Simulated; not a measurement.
# GeAsH₅ (singlet): correlated methods under varied settings at a displaced geometry (v2)

Aim: run GeAsH₅ (singlet) at one geometry under a spread of methods and options, and see what each costs and gives.

The runs use an electronic-structure code, Gaussian basis; the settings change from run to run.

8 further runs of the same task are left out: 2 that didn't finish, 6 set aside as unsound or not needed. Runs told in other sessions of the task aren't counted.

### Step 1. The geometry

The geometry is a PBE0/def2-TZVP stationary point (not a proven minimum) with its atoms shifted at random (size 0.100 Å). No spin-orbit coupling is included. The filled d shell of Ge, As may be among the frozen orbitals whatever the setting's name suggests.

7 atoms, charge 0, spin multiplicity 1.

Atoms are counted from 1 here; the program's logs count them from 0.

Bond lengths: Ge1–As2 2.416 Å, Ge1–H3 1.518 Å, Ge1–H4 1.478 Å, Ge1–H5 1.616 Å, As2–H6 1.473 Å, As2–H7 1.407 Å. Angles: As2–Ge1–H3 110.7°, As2–Ge1–H4 111.8°, As2–Ge1–H5 105.0°, H3–Ge1–H4 109.5°, H3–Ge1–H5 105.0°, H4–Ge1–H5 114.6°, Ge1–As2–H6 97.7°, Ge1–As2–H7 97.3°, H6–As2–H7 97.4°.

### Step 2. HF/6-31G

in.yaml

```yaml
crystal:
  periodic: [false, false, false]
  atoms:
    - {symbol: Ge, position_ang: [0.063991, -0.001536, 1.209214]}
    - {symbol: As, position_ang: [-0.036495, 0.006791, -1.205065]}
    - {symbol: H, position_ang: [0.721634, -1.272703, 1.714723]}
    - {symbol: H, position_ang: [0.793488, 1.172894, 1.733108]}
    - {symbol: H, position_ang: [-1.474623, -0.106413, 1.690719]}
    - {symbol: H, position_ang: [-0.901358, -1.173977, -1.369741]}
    - {symbol: H, position_ang: [-1.038162, 0.986167, -1.339984]}
basis:
  gaussian: {orbitals: 6-31G}
magnetization: {spin_polarized: false}
hamiltonian: {xc: hf, pseudopotentials: {relativity: scalar}}
scf: {lower_state_search: full}
output: {forces: true, orbitals: {seedname: orbitals}}
```

The run is started by

```bash
$ dft run in.yaml --threads 1 --pin off --events-out ev --progress --plain --max-ram 2393MiB
```

Standard output:

```text
Functional definition: HF
  name "HF"
  cite "Fock, Z. Phys. 61, 126 (1930) doi:10.1007/BF01340294"
  parent pbe
  exchange = exact_x
  correlation = 0
669 factors; integrals over basis functions are off by at most 4.5e-4 eV
mean field evaluation 1: about -118336.9523 eV, gradient 1.3e1 eV
mean field evaluation 2: about -118337.0094 eV, gradient 1.3e1 eV
mean field evaluation 4: about -118337.6422 eV, gradient 1.6e0 eV
mean field evaluation 8: about -118337.6468 eV, gradient 4.0e-4 eV
mean field -118337.64681473 eV, -4348.8283083035 hartree, gradient 1.9e-5 eV, S^2 0.000000; 0 other end points of the search recorded, 0 dependent functions left out
the calculation of the forces begins
reference -118337.64681473 eV, -4348.8283083035 hartree; 35, 35 occupied and 33, 33 virtual orbitals, 669 factors
Total energy: -118337.64681473 eV, -4348.8283083035 hartree
Relativity: scalar
Atom 0 at     0.063991    -0.001536     1.209214 Å, force    -1.966989    -1.049644     0.111952 eV/Å
Atom 1 at    -0.036495     0.006791    -1.205065 Å, force     2.668572    -1.036210    -0.106854 eV/Å
Atom 2 at     0.721634    -1.272703     1.714723 Å, force     0.210367    -0.146861    -0.039593 eV/Å
Atom 3 at     0.793488     1.172894     1.733108 Å, force     0.297586     0.796960     0.307424 eV/Å
Atom 4 at    -1.474623    -0.106413     1.690719 Å, force     1.196147     0.331914    -0.076791 eV/Å
Atom 5 at    -0.901358    -1.173977    -1.369741 Å, force    -0.549253    -0.529303     0.008413 eV/Å
Atom 6 at    -1.038162     0.986167    -1.339984 Å, force    -1.856430     1.633144    -0.204550 eV/Å
Dipole moment:    -0.115977     0.053611     0.158841 e Å
```

It took 1.7 s on 1 thread of Arm Neoverse V1, shared host.

### Step 3. BCCD(T) on UHF/6-31G

in.yaml, as its differences from that of step 2:

```diff
@@ -12,5 +12,4 @@
   gaussian: {orbitals: 6-31G}
-magnetization: {spin_polarized: false}
-hamiltonian: {xc: hf, pseudopotentials: {relativity: scalar}}
-scf: {lower_state_search: full}
-output: {forces: true, orbitals: {seedname: orbitals}}
+magnetization: {spin_polarized: true, initial_magnetization: 0}
+correlation: {method: bccd_t, electrons: outside_noble_gas}
+scf: {omitted_lower_state_checks: [cluster_reference]}
```

Launched as before.

Standard output, cut to the lines that bear on the results:

```text
Functional definition: HF
  name "HF"
  cite "Fock, Z. Phys. 61, 126 (1930) doi:10.1007/BF01340294"
  parent pbe
[...]
662 factors; integrals over basis functions are off by at most 4.7e-4 eV
[...]
mean field -117328.36397587 eV, -4311.7378480918 hartree, gradient 3.1e-6 eV, S^2 0.000000; 0 other end points of the search recorded, 0 dependent functions left out
28 core orbitals not correlated: weight in the atoms' cores, before any rotation towards them, 0.998 or more for the frozen orbitals, at most 0.001 for the correlated occupied ones
reference -117328.36397587 eV, -4311.7378480918 hartree; 7, 7 occupied and 33, 33 virtual orbitals, 662 factors
second order -3.06747857 eV of doubles, -0.00000000 eV of singles
cycle   1  -3.72974397 eV  change   -6.6e-1 eV  update   6.8e-2
[...]
cycle   9  -4.03301370 eV  change    7.0e-6 eV  update   3.4e-6
perturbative correction -0.06613916 eV, -0.0024305691 hartree
Total energy: -117332.46312873 eV, -4311.8884891808 hartree
Checks for a lower state left out: cluster_reference
```

It took 2.8 s on 1 thread of Arm Neoverse V1, shared host.

From the report: ⟨S²⟩ of the determinant 0.000 (pure singlet: 0.00); correlation -4.0992 eV; largest double amplitude 0.04.

### Step 4. CCSD/cc-pVDZ

in.yaml, as its differences from that of step 3:

```diff
@@ -11,5 +11,7 @@
 basis:
-  gaussian: {orbitals: 6-31G}
-magnetization: {spin_polarized: true, initial_magnetization: 0}
-correlation: {method: bccd_t, electrons: outside_noble_gas}
-scf: {omitted_lower_state_checks: [cluster_reference]}
+  gaussian: {orbitals: cc-pVDZ}
+magnetization: {spin_polarized: false}
+hamiltonian: {xc: {name: PBE}}
+correlation: {method: ccsd, electrons: outside_noble_gas}
+scf: {lower_state_search: off}
+output: {forces: true}
```

Same command.

Standard output, cut to the lines that bear on the results:

```text
Functional definition: PBE
  name "PBE"
  cite "Perdew, Burke & Ernzerhof, Phys. Rev. Lett. 77, 3865 (1996) doi:10.1103/PhysRevLett.77.3865"
  parent pbe
[...]
869 factors; integrals over basis functions are off by at most 1.1e-3 eV
[...]
mean field -117420.77061025 eV, -4315.1337292699 hartree, gradient 2.1e-6 eV, S^2 0.000000; 0 other end points of the search recorded, 0 dependent functions left out
28 core orbitals not correlated: weight in the atoms' cores, before any rotation towards them, 0.999 or more for the frozen orbitals, at most 0.000 for the correlated occupied ones
reference -117345.30885240 eV, -4312.3605608185 hartree; 7, 7 occupied and 44, 44 virtual orbitals, 869 factors
second order -6.17925091 eV of doubles, -0.39845583 eV of singles
cycle   1  -7.30850485 eV  change   -7.4e-1 eV  update   6.2e-2
[...]
cycle   8  -7.59400636 eV  change   -1.0e-5 eV  update   8.2e-6
[...]
Total energy: -117352.90285876 eV, -4312.6396354048 hartree
Atom 0 at     0.063991    -0.001536     1.209214 Å, force    -2.197380    -1.025480    -0.045786 eV/Å
Atom 1 at    -0.036495     0.006791    -1.205065 Å, force     3.257143    -1.030925    -0.412767 eV/Å
Atom 2 at     0.721634    -1.272703     1.714723 Å, force     0.334949    -0.384271     0.050091 eV/Å
Atom 3 at     0.793488     1.172894     1.733108 Å, force     0.483224     1.046321     0.415417 eV/Å
Atom 4 at    -1.474623    -0.106413     1.690719 Å, force     0.999405     0.296350     0.001567 eV/Å
Atom 5 at    -0.901358    -1.173977    -1.369741 Å, force    -0.752563    -0.733177     0.094372 eV/Å
Atom 6 at    -1.038162     0.986167    -1.339984 Å, force    -2.124778     1.831181    -0.102894 eV/Å
Dipole moment:    -0.062211     0.041474     0.081863 e Å
Checks for a lower state left out: starts, cluster_reference, orbital_swaps, neighbouring_geometries, increment
```

Run time: 9 s. Hardware: 1 thread of Arm Neoverse V1, shared host.

From the report: correlation -7.5940 eV; T1 0.022; largest double amplitude 0.04. The orbitals are Kohn-Sham ones, so correlation energy and T1 don't compare with those on Hartree-Fock orbitals.

### Step 5. CCSD on UHF/6-31G

in.yaml, as its differences from that of step 4:

```diff
@@ -11,7 +11,5 @@
 basis:
-  gaussian: {orbitals: cc-pVDZ}
-magnetization: {spin_polarized: false}
-hamiltonian: {xc: {name: PBE}}
+  gaussian: {orbitals: 6-31G}
+magnetization: {spin_polarized: true, initial_magnetization: 0}
 correlation: {method: ccsd, electrons: outside_noble_gas}
-scf: {lower_state_search: off}
 output: {forces: true}
```

Launched as before.

Standard output, cut to the lines that bear on the results:

```text
Functional definition: HF
  name "HF"
  cite "Fock, Z. Phys. 61, 126 (1930) doi:10.1007/BF01340294"
  parent pbe
[...]
662 factors; integrals over basis functions are off by at most 4.7e-4 eV
[...]
mean field -117328.36397587 eV, -4311.7378480918 hartree, gradient 3.1e-6 eV, S^2 0.000000; 0 other end points of the search recorded, 0 dependent functions left out
28 core orbitals not correlated: weight in the atoms' cores, before any rotation towards them, 0.998 or more for the frozen orbitals, at most 0.001 for the correlated occupied ones
reference -117328.36397587 eV, -4311.7378480918 hartree; 7, 7 occupied and 33, 33 virtual orbitals, 662 factors
second order -3.06747857 eV of doubles, -0.00000000 eV of singles
cycle   1  -3.72264735 eV  change   -6.6e-1 eV  update   6.8e-2
[...]
cycle  10  -4.03469850 eV  change    1.3e-7 eV  update   9.4e-7
[...]
Total energy: -117332.39867437 eV, -4311.8861205269 hartree
Atom 0 at     0.063991    -0.001536     1.209214 Å, force    -1.877098    -0.951077     0.157631 eV/Å
Atom 1 at    -0.036495     0.006791    -1.205065 Å, force     3.292649    -0.960323    -0.506756 eV/Å
Atom 2 at     0.721634    -1.272703     1.714723 Å, force     0.413575    -0.552718     0.145185 eV/Å
Atom 3 at     0.793488     1.172894     1.733108 Å, force     0.567741     1.172270     0.485372 eV/Å
Atom 4 at    -1.474623    -0.106413     1.690719 Å, force     0.686090     0.262071     0.065948 eV/Å
Atom 5 at    -0.901358    -1.173977    -1.369741 Å, force    -0.861550    -1.004667    -0.070813 eV/Å
Atom 6 at    -1.038162     0.986167    -1.339984 Å, force    -2.221408     2.034446    -0.276568 eV/Å
Dipole moment:    -0.148570     0.041817     0.153075 e Å
```

It took 6 s on 1 thread of Arm Neoverse V1, shared host.

From the report: ⟨S²⟩ of the determinant 0.000 (pure singlet: 0.00); correlation -4.0347 eV; T1 0.009; largest double amplitude 0.04.

### Step 6. CCSD on RHF/def2-mTZVP

in.yaml, as its differences from that of step 5:

```diff
@@ -11,5 +11,4 @@
 basis:
-  gaussian: {orbitals: 6-31G}
-magnetization: {spin_polarized: true, initial_magnetization: 0}
-correlation: {method: ccsd, electrons: outside_noble_gas}
-output: {forces: true}
+  gaussian: {orbitals: def2-mTZVP}
+magnetization: {spin_polarized: false}
+correlation: {method: ccsd, electrons: outside_noble_gas, diis_vectors: 2}
```

Same command.

Standard output, cut to the lines that bear on the results:

```text
Functional definition: HF
  name "HF"
  cite "Fock, Z. Phys. 61, 126 (1930) doi:10.1007/BF01340294"
  parent pbe
[...]
896 factors; integrals over basis functions are off by at most 7.8e-4 eV
[...]
mean field -117347.67267355 eV, -4312.4474296438 hartree, gradient 9.5e-7 eV, S^2 0.000000; 1 other end points of the search recorded, 0 dependent functions left out
28 core orbitals not correlated: weight in the atoms' cores, before any rotation towards them, 0.999 or more for the frozen orbitals, at most 0.000 for the correlated occupied ones
reference -117347.67267355 eV, -4312.4474296438 hartree; 7, 7 occupied and 52, 52 virtual orbitals, 896 factors
second order -5.10606863 eV of doubles, -0.00000000 eV of singles
cycle   1  -5.85866497 eV  change   -7.5e-1 eV  update   7.4e-2
[...]
cycle  10  -6.19982614 eV  change    1.2e-5 eV  update   1.0e-5
Total energy: -117353.87249969 eV, -4312.6752690518 hartree
```

Wall time 2.8 s (1 thread of Arm Neoverse V1, shared host).

From the report: correlation -6.1998 eV; T1 0.014; largest double amplitude 0.04.

### Step 7. BCCD on RHF/cc-pVDZ

in.yaml, as its differences from that of step 6:

```diff
@@ -11,4 +11,5 @@
 basis:
-  gaussian: {orbitals: def2-mTZVP}
+  gaussian: {orbitals: cc-pVDZ}
 magnetization: {spin_polarized: false}
-correlation: {method: ccsd, electrons: outside_noble_gas, diis_vectors: 2}
+correlation: {method: bccd, electrons: outside_noble_gas}
+output: {forces: true}
```

The command is unchanged.

Standard output, cut to the lines that bear on the results:

```text
Functional definition: HF
  name "HF"
  cite "Fock, Z. Phys. 61, 126 (1930) doi:10.1007/BF01340294"
  parent pbe
[...]
869 factors; integrals over basis functions are off by at most 1.1e-3 eV
[...]
mean field -117346.33047069 eV, -4312.3981045984 hartree, gradient 2.6e-6 eV, S^2 0.000000; 0 other end points of the search recorded, 0 dependent functions left out
28 core orbitals not correlated: weight in the atoms' cores, before any rotation towards them, 0.999 or more for the frozen orbitals, at most 0.000 for the correlated occupied ones
reference -117346.33047069 eV, -4312.3981045984 hartree; 7, 7 occupied and 44, 44 virtual orbitals, 869 factors
second order -5.87197431 eV of doubles, -0.00000000 eV of singles
cycle   1  -6.78655048 eV  change   -9.1e-1 eV  update   7.0e-2
[...]
cycle   9  -7.09559843 eV  change    2.4e-6 eV  update   5.3e-6
[...]
Total energy: -117353.42606912 eV, -4312.6588630310 hartree
Atom 0 at     0.063991    -0.001536     1.209214 Å, force    -2.196445    -1.025887    -0.045820 eV/Å
Atom 1 at    -0.036495     0.006791    -1.205065 Å, force     3.253760    -1.030665    -0.409138 eV/Å
Atom 2 at     0.721634    -1.272703     1.714723 Å, force     0.330797    -0.375805     0.047881 eV/Å
Atom 3 at     0.793488     1.172894     1.733108 Å, force     0.478098     1.037747     0.412781 eV/Å
Atom 4 at    -1.474623    -0.106413     1.690719 Å, force     1.006729     0.296827     0.000222 eV/Å
Atom 5 at    -0.901358    -1.173977    -1.369741 Å, force    -0.750979    -0.728838     0.095588 eV/Å
Atom 6 at    -1.038162     0.986167    -1.339984 Å, force    -2.121959     1.826621    -0.101513 eV/Å
Dipole moment:    -0.060983     0.041603     0.080034 e Å
```

Wall time 6.5 s (1 thread of Arm Neoverse V1, shared host).

From the report: correlation -7.0956 eV; largest double amplitude 0.04.

### Step 8. The runs in one table

Where basis and cores are those of an earlier RCCSDT(Q)/cc-pVDZ run (-117353.6395 eV), and the records show the same count of frozen orbitals and kind of state, the miss against it is given; a blank cell means that this couldn't be shown.

| level | correlated | functions | energy (eV) | from RCCSDT(Q) (meV) | time |
| --- | --- | --- | --- | --- | --- |
| HF/6-31G (relativity set) |  | 68 | -118337.6468 |  | 1.7 s |
| BCCD(T) on UHF/6-31G | outside noble gas | 68 | -117332.4631 |  | 2.8 s |
| CCSD/cc-pVDZ (on PBE orbitals) | outside noble gas | 79 | -117352.9029 | 736.6 | 9 s |
| CCSD on UHF/6-31G | outside noble gas | 68 | -117332.3987 |  | 6 s |
| CCSD on RHF/def2-mTZVP | outside noble gas | 87 | -117353.8725 |  | 2.8 s |
| BCCD on RHF/cc-pVDZ | outside noble gas | 79 | -117353.4261 | 213.4 | 6.5 s |

### Step 9. Outcome

| quantity | value |
| --- | --- |
| runs | 6 |
| quickest | HF/6-31G (relativity set), 1.7 s |
| slowest | CCSD/cc-pVDZ (on PBE orbitals), 9 s |

Total energies in different bases, with other cores or another treatment of relativity can't be set against each other. «valence» and «outside noble gas» are the program's key words; the logs give how many orbitals each freezes, and for Ga to Kr the 3d shell needn't follow the word's plain sense. CCSD/cc-pVDZ (on PBE orbitals) took 5 times as long as HF/6-31G (relativity set); the jobs differ in more than the method. Among the correlated runs with a miss given, it spans +213 to +737 meV. Cores frozen from Kohn-Sham orbitals shift the total energy.
